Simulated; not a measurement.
**AlGaCl (quartet): PBE, r2SCAN, B97M-V, PBE0, B3LYP over vertical spin and charge gaps and displaced geometries, cc-pVDZ**

How well do these functionals follow the top wave-function level for AlGaCl (quartet) over vertical spin and charge gaps and displaced geometries?

Computed with an electronic-structure code, Gaussian basis. Level: cc-pVDZ, all electrons in the functionals.

The runs, in order: PBE, r2SCAN, B97M-V, PBE0, B3LYP, at charge 0, quartet; charge 0, doublet; charge 0, sextet; charge 1, triplet; charge 1, quintet; displaced geometry v1; displaced geometry v2 (not every functional at every point).

36 further runs of the same task are left out: 11 for a known fault of the program, 13 that didn't finish, 12 set aside as unsound or not needed.

**1. The geometry**

The geometry is a PBE0/def2-TZVP stationary point (not a proven minimum). No spin-orbit coupling is included. The filled d shell of Ga may be among the frozen orbitals whatever the setting's name suggests; the logs give the count.

3 atoms, charge 0, spin multiplicity 4.

Atoms are counted from 1 here; the program's logs count them from 0.

Bond lengths: Cl1–Al2 2.091 Å, Al2–Ga3 2.316 Å. Angles: Cl1–Al2–Ga3 180.0°.

Geometry (Å):

```xyz
3

Cl    0.00000    0.00000   -2.16600
Al    0.00000    0.00000   -0.07520
Ga    0.00000    0.00000    2.24120
```

No dispersion term is added; B97M-V holds VV10 nonlocal correlation. B3LYP takes the VWN-RPA correlation.

The geometry shown and the zero of energy belong to the point charge 0, quartet. The yardstick, UCCSDT(Q), and other wave-function levels (R restricted, U unrestricted, valence and pair active spaces) come from earlier runs.

**2. PBE, charge 0, quartet**

The input, in.yaml:

```yaml
crystal:
  periodic: [false, false, false]
  atoms:
    - {symbol: Cl, position_ang: [0.000000, 0.000000, -2.166000]}
    - {symbol: Al, position_ang: [0.000000, 0.000000, -0.075200]}
    - {symbol: Ga, position_ang: [0.000000, 0.000000, 2.241200]}
basis:
  gaussian: {orbitals: cc-pVDZ}
magnetization: {spin_polarized: true, initial_magnetization: 3}
hamiltonian: {xc: {name: PBE}}
output: {orbitals: {seedname: orbitals}}
```

Started as:

```sh
$ dft run in.yaml --threads 1 --pin off --events-out ev --progress --plain --max-ram 2393MiB
```

The program printed (excerpt; [...] marks lines left out):

```text
Functional definition: PBE
  name "PBE"
  cite "Perdew, Burke & Ernzerhof, Phys. Rev. Lett. 77, 3865 (1996) doi:10.1103/PhysRevLett.77.3865"
  parent pbe
[...]
700 factors; integrals over basis functions are off by at most 9.1e-4 eV
[...]
mean field -71479.52222572 eV, -2626.8239912350 hartree, gradient 3.6e-5 eV, S^2 3.753218; 0 other end points of the search recorded, 0 dependent functions left out
reference -71479.52226199 eV, -2626.8239925678 hartree; 32, 29 occupied and 31, 34 virtual orbitals, 700 factors
Total energy: -71479.52226199 eV, -2626.8239925678 hartree
```

It took 2.6 s on 1 thread of Arm Neoverse V1, shared host.

From the report: ⟨S²⟩ of the determinant 3.753 (pure quartet: 3.75).

**3. PBE, charge 0, doublet**

Edit in.yaml of step 2 so:

```diff
@@ -8,3 +8,3 @@
   gaussian: {orbitals: cc-pVDZ}
-magnetization: {spin_polarized: true, initial_magnetization: 3}
+magnetization: {spin_polarized: true, initial_magnetization: 1}
 hamiltonian: {xc: {name: PBE}}
```

Same command.

The program printed (excerpt; [...] marks lines left out):

```text
Functional definition: PBE
  name "PBE"
  cite "Perdew, Burke & Ernzerhof, Phys. Rev. Lett. 77, 3865 (1996) doi:10.1103/PhysRevLett.77.3865"
  parent pbe
[...]
700 factors; integrals over basis functions are off by at most 9.1e-4 eV
[...]
mean field -71480.36729424 eV, -2626.8550469301 hartree, gradient 9.6e-6 eV, S^2 0.753736; 5 other end points of the search recorded, 0 dependent functions left out
reference -71480.36732760 eV, -2626.8550481560 hartree; 31, 30 occupied and 32, 33 virtual orbitals, 700 factors
Total energy: -71480.36732760 eV, -2626.8550481560 hartree
```

It took 7 s on 1 thread of Arm Neoverse V1, shared host.

From the report: ⟨S²⟩ of the determinant 0.754 (pure doublet: 0.75).

From charge 0, quartet: -0.845 eV.

**4. PBE, charge 0, sextet**

Edit in.yaml of step 3 so:

```diff
@@ -8,3 +8,3 @@
   gaussian: {orbitals: cc-pVDZ}
-magnetization: {spin_polarized: true, initial_magnetization: 1}
+magnetization: {spin_polarized: true, initial_magnetization: 5}
 hamiltonian: {xc: {name: PBE}}
```

Same command.

The program printed (excerpt; [...] marks lines left out):

```text
Functional definition: PBE
  name "PBE"
  cite "Perdew, Burke & Ernzerhof, Phys. Rev. Lett. 77, 3865 (1996) doi:10.1103/PhysRevLett.77.3865"
  parent pbe
[...]
700 factors; integrals over basis functions are off by at most 9.1e-4 eV
[...]
mean field -71472.83607981 eV, -2626.5782799048 hartree, gradient 1.9e-5 eV, S^2 8.752202; 16 other end points of the search recorded, 0 dependent functions left out
reference -71472.83611584 eV, -2626.5782812288 hartree; 33, 28 occupied and 30, 35 virtual orbitals, 700 factors
Total energy: -71472.83611584 eV, -2626.5782812288 hartree
```

Run time: 30 s. Hardware: 1 thread of Arm Neoverse V1, shared host.

From the report: ⟨S²⟩ of the determinant 8.752 (pure sextet: 8.75).

From charge 0, quartet: +6.686 eV.

**5. PBE, charge 1, triplet**

Edit in.yaml of step 4 so:

```diff
@@ -8,3 +8,4 @@
   gaussian: {orbitals: cc-pVDZ}
-magnetization: {spin_polarized: true, initial_magnetization: 5}
+total_charge: 1
+magnetization: {spin_polarized: true, initial_magnetization: 2}
 hamiltonian: {xc: {name: PBE}}
```

Launched as before.

The program printed (excerpt; [...] marks lines left out):

```text
Functional definition: PBE
  name "PBE"
  cite "Perdew, Burke & Ernzerhof, Phys. Rev. Lett. 77, 3865 (1996) doi:10.1103/PhysRevLett.77.3865"
  parent pbe
[...]
700 factors; integrals over basis functions are off by at most 9.1e-4 eV
[...]
mean field -71472.40788453 eV, -2626.5625440184 hartree, gradient 8.5e-5 eV, S^2 2.003860; 7 other end points of the search recorded, 0 dependent functions left out
reference -71472.40792212 eV, -2626.5625453999 hartree; 31, 29 occupied and 32, 34 virtual orbitals, 700 factors
Total energy: -71472.40792212 eV, -2626.5625453999 hartree
```

Run time: 9.5 s. Hardware: 1 thread of Arm Neoverse V1, shared host.

From the report: ⟨S²⟩ of the determinant 2.004 (pure triplet: 2.00).

From charge 0, quartet: +7.114 eV.

**6. PBE, charge 1, quintet**

Edit in.yaml of step 5 so:

```diff
@@ -9,3 +9,3 @@
 total_charge: 1
-magnetization: {spin_polarized: true, initial_magnetization: 2}
+magnetization: {spin_polarized: true, initial_magnetization: 4}
 hamiltonian: {xc: {name: PBE}}
```

The command is unchanged.

The program printed (excerpt; [...] marks lines left out):

```text
Functional definition: PBE
  name "PBE"
  cite "Perdew, Burke & Ernzerhof, Phys. Rev. Lett. 77, 3865 (1996) doi:10.1103/PhysRevLett.77.3865"
  parent pbe
[...]
700 factors; integrals over basis functions are off by at most 9.1e-4 eV
[...]
mean field -71467.80955197 eV, -2626.3935584138 hartree, gradient 2.3e-5 eV, S^2 6.002131; 17 other end points of the search recorded, 0 dependent functions left out
reference -71467.80959084 eV, -2626.3935598423 hartree; 32, 28 occupied and 31, 35 virtual orbitals, 700 factors
Total energy: -71467.80959084 eV, -2626.3935598423 hartree
```

Run time: 22 s. Hardware: 1 thread of Arm Neoverse V1, shared host.

From the report: ⟨S²⟩ of the determinant 6.002 (pure quintet: 6.00).

From charge 0, quartet: +11.713 eV.

**7. PBE, displaced geometry v1**

The input, in.yaml:

```yaml
crystal:
  periodic: [false, false, false]
  atoms:
    - {symbol: Cl, position_ang: [-0.015433, -0.009008, -2.144360]}
    - {symbol: Al, position_ang: [-0.016266, -0.025151, -0.064713]}
    - {symbol: Ga, position_ang: [0.031698, 0.034159, 2.209073]}
basis:
  gaussian: {orbitals: cc-pVDZ}
magnetization: {spin_polarized: true, initial_magnetization: 3}
hamiltonian: {xc: {name: PBE}}
output: {orbitals: {seedname: orbitals}}
```

Launched as before.

The program printed (excerpt; [...] marks lines left out):

```text
Functional definition: PBE
  name "PBE"
  cite "Perdew, Burke & Ernzerhof, Phys. Rev. Lett. 77, 3865 (1996) doi:10.1103/PhysRevLett.77.3865"
  parent pbe
[...]
700 factors; integrals over basis functions are off by at most 9.3e-4 eV
[...]
mean field -71479.48845678 eV, -2626.8227502490 hartree, gradient 2.8e-5 eV, S^2 3.753127; 0 other end points of the search recorded, 0 dependent functions left out
reference -71479.48849292 eV, -2626.8227515775 hartree; 32, 29 occupied and 31, 34 virtual orbitals, 700 factors
Total energy: -71479.48849292 eV, -2626.8227515775 hartree
```

Run time: 2.5 s. Hardware: 1 thread of Arm Neoverse V1, shared host.

From the report: ⟨S²⟩ of the determinant 3.753 (pure quartet: 3.75).

From charge 0, quartet: +0.034 eV.

**8. PBE, displaced geometry v2**

The input, in.yaml:

```yaml
crystal:
  periodic: [false, false, false]
  atoms:
    - {symbol: Cl, position_ang: [0.084376, 0.005225, -2.171002]}
    - {symbol: Al, position_ang: [-0.080498, 0.013599, -0.068609]}
    - {symbol: Ga, position_ang: [-0.003878, -0.018825, 2.239611]}
basis:
  gaussian: {orbitals: cc-pVDZ}
magnetization: {spin_polarized: true, initial_magnetization: 3}
hamiltonian: {xc: {name: PBE}}
output: {orbitals: {seedname: orbitals}}
```

The command is unchanged.

The program printed (excerpt; [...] marks lines left out):

```text
Functional definition: PBE
  name "PBE"
  cite "Perdew, Burke & Ernzerhof, Phys. Rev. Lett. 77, 3865 (1996) doi:10.1103/PhysRevLett.77.3865"
  parent pbe
[...]
700 factors; integrals over basis functions are off by at most 9.1e-4 eV
[...]
mean field -71479.52713441 eV, -2626.8241716259 hartree, gradient 4.2e-5 eV, S^2 3.753221; 0 other end points of the search recorded, 0 dependent functions left out
reference -71479.52717064 eV, -2626.8241729573 hartree; 32, 29 occupied and 31, 34 virtual orbitals, 700 factors
Total energy: -71479.52717064 eV, -2626.8241729573 hartree
```

It took 2.5 s on 1 thread of Arm Neoverse V1, shared host.

From the report: ⟨S²⟩ of the determinant 3.753 (pure quartet: 3.75).

From charge 0, quartet: -0.005 eV.

**9. r2SCAN, charge 0, quartet**

The input, in.yaml:

```yaml
crystal:
  periodic: [false, false, false]
  atoms:
    - {symbol: Cl, position_ang: [0.000000, 0.000000, -2.166000]}
    - {symbol: Al, position_ang: [0.000000, 0.000000, -0.075200]}
    - {symbol: Ga, position_ang: [0.000000, 0.000000, 2.241200]}
basis:
  gaussian: {orbitals: cc-pVDZ}
magnetization: {spin_polarized: true, initial_magnetization: 3}
hamiltonian: {xc: {name: r2SCAN}}
```

Launched as before.

The program printed (excerpt; [...] marks lines left out):

```text
Functional definition: r2SCAN
  name "r2SCAN"
  cite "Furness, Kaplan, Ning, Perdew & Sun, J. Phys. Chem. Lett. 11, 8208 (2020) doi:10.1021/acs.jpclett.0c02405"
  cite "Furness, Kaplan, Ning, Perdew & Sun, J. Phys. Chem. Lett. 11, 9248 (2020) doi:10.1021/acs.jpclett.0c03077"
  parent r2scan
[...]
700 factors; integrals over basis functions are off by at most 9.1e-4 eV
[...]
mean field -71494.49354312 eV, -2627.3741770014 hartree, gradient 1.5e-5 eV, S^2 3.761389; 0 other end points of the search recorded, 0 dependent functions left out
reference -71494.49355693 eV, -2627.3741775091 hartree; 32, 29 occupied and 31, 34 virtual orbitals, 700 factors
Total energy: -71494.49355693 eV, -2627.3741775091 hartree
```

It took 7 s on 1 thread of Arm Neoverse V1, shared host.

From the report: ⟨S²⟩ of the determinant 3.761 (pure quartet: 3.75).

**10. r2SCAN, charge 0, doublet**

Edit in.yaml of step 9 so:

```diff
@@ -8,3 +8,3 @@
   gaussian: {orbitals: cc-pVDZ}
-magnetization: {spin_polarized: true, initial_magnetization: 3}
+magnetization: {spin_polarized: true, initial_magnetization: 1}
 hamiltonian: {xc: {name: r2SCAN}}
```

The command is unchanged.

The program printed (excerpt; [...] marks lines left out):

```text
Functional definition: r2SCAN
  name "r2SCAN"
  cite "Furness, Kaplan, Ning, Perdew & Sun, J. Phys. Chem. Lett. 11, 8208 (2020) doi:10.1021/acs.jpclett.0c02405"
  cite "Furness, Kaplan, Ning, Perdew & Sun, J. Phys. Chem. Lett. 11, 9248 (2020) doi:10.1021/acs.jpclett.0c03077"
  parent r2scan
[...]
700 factors; integrals over basis functions are off by at most 9.1e-4 eV
[...]
mean field -71495.04276581 eV, -2627.3943605629 hartree, gradient 6.7e-6 eV, S^2 0.895555; 9 other end points of the search recorded, 0 dependent functions left out
reference -71495.04277897 eV, -2627.3943610467 hartree; 31, 30 occupied and 32, 33 virtual orbitals, 700 factors
Total energy: -71495.04277897 eV, -2627.3943610467 hartree
```

Run time: 30 s. Hardware: 1 thread of Arm Neoverse V1, shared host.

From the report: ⟨S²⟩ of the determinant 0.896 (pure doublet: 0.75).

From charge 0, quartet: -0.549 eV.

**11. r2SCAN, charge 0, sextet**

Edit in.yaml of step 10 so:

```diff
@@ -8,3 +8,3 @@
   gaussian: {orbitals: cc-pVDZ}
-magnetization: {spin_polarized: true, initial_magnetization: 1}
+magnetization: {spin_polarized: true, initial_magnetization: 5}
 hamiltonian: {xc: {name: r2SCAN}}
```

Same command.

The program printed (excerpt; [...] marks lines left out):

```text
Functional definition: r2SCAN
  name "r2SCAN"
  cite "Furness, Kaplan, Ning, Perdew & Sun, J. Phys. Chem. Lett. 11, 8208 (2020) doi:10.1021/acs.jpclett.0c02405"
  cite "Furness, Kaplan, Ning, Perdew & Sun, J. Phys. Chem. Lett. 11, 9248 (2020) doi:10.1021/acs.jpclett.0c03077"
  parent r2scan
[...]
700 factors; integrals over basis functions are off by at most 9.1e-4 eV
[...]
mean field -71487.78339120 eV, -2627.1275834665 hartree, gradient 2.3e-5 eV, S^2 8.755063; 13 other end points of the search recorded, 0 dependent functions left out
reference -71487.78340502 eV, -2627.1275839747 hartree; 33, 28 occupied and 30, 35 virtual orbitals, 700 factors
Total energy: -71487.78340502 eV, -2627.1275839747 hartree
```

Run time: 87 s. Hardware: 1 thread of Arm Neoverse V1, shared host.

From the report: ⟨S²⟩ of the determinant 8.755 (pure sextet: 8.75).

From charge 0, quartet: +6.710 eV.

**12. r2SCAN, charge 1, triplet**

Edit in.yaml of step 11 so:

```diff
@@ -8,3 +8,4 @@
   gaussian: {orbitals: cc-pVDZ}
-magnetization: {spin_polarized: true, initial_magnetization: 5}
+total_charge: 1
+magnetization: {spin_polarized: true, initial_magnetization: 2}
 hamiltonian: {xc: {name: r2SCAN}}
```

Same command.

The program printed (excerpt; [...] marks lines left out):

```text
Functional definition: r2SCAN
  name "r2SCAN"
  cite "Furness, Kaplan, Ning, Perdew & Sun, J. Phys. Chem. Lett. 11, 8208 (2020) doi:10.1021/acs.jpclett.0c02405"
  cite "Furness, Kaplan, Ning, Perdew & Sun, J. Phys. Chem. Lett. 11, 9248 (2020) doi:10.1021/acs.jpclett.0c03077"
  parent r2scan
[...]
700 factors; integrals over basis functions are off by at most 9.1e-4 eV
[...]
mean field -71487.22213684 eV, -2627.1069577494 hartree, gradient 8.7e-6 eV, S^2 2.011291; 1 other end points of the search recorded, 0 dependent functions left out
reference -71487.22215125 eV, -2627.1069582790 hartree; 31, 29 occupied and 32, 34 virtual orbitals, 700 factors
Total energy: -71487.22215125 eV, -2627.1069582790 hartree
```

It took 10 s on 1 thread of Arm Neoverse V1, shared host.

From the report: ⟨S²⟩ of the determinant 2.011 (pure triplet: 2.00).

From charge 0, quartet: +7.271 eV.

**13. r2SCAN, charge 1, quintet**

Edit in.yaml of step 12 so:

```diff
@@ -9,3 +9,3 @@
 total_charge: 1
-magnetization: {spin_polarized: true, initial_magnetization: 2}
+magnetization: {spin_polarized: true, initial_magnetization: 4}
 hamiltonian: {xc: {name: r2SCAN}}
```

Launched as before.

The program printed (excerpt; [...] marks lines left out):

```text
Functional definition: r2SCAN
  name "r2SCAN"
  cite "Furness, Kaplan, Ning, Perdew & Sun, J. Phys. Chem. Lett. 11, 8208 (2020) doi:10.1021/acs.jpclett.0c02405"
  cite "Furness, Kaplan, Ning, Perdew & Sun, J. Phys. Chem. Lett. 11, 9248 (2020) doi:10.1021/acs.jpclett.0c03077"
  parent r2scan
[...]
700 factors; integrals over basis functions are off by at most 9.1e-4 eV
[...]
mean field -71482.62220885 eV, -2626.9379135137 hartree, gradient 2.5e-5 eV, S^2 6.004656; 18 other end points of the search recorded, 0 dependent functions left out
reference -71482.62222347 eV, -2626.9379140511 hartree; 32, 28 occupied and 31, 35 virtual orbitals, 700 factors
Total energy: -71482.62222347 eV, -2626.9379140511 hartree
```

Wall time 67 s (1 thread of Arm Neoverse V1, shared host).

From the report: ⟨S²⟩ of the determinant 6.005 (pure quintet: 6.00).

From charge 0, quartet: +11.871 eV.

(Continued in part 2 of 3.)
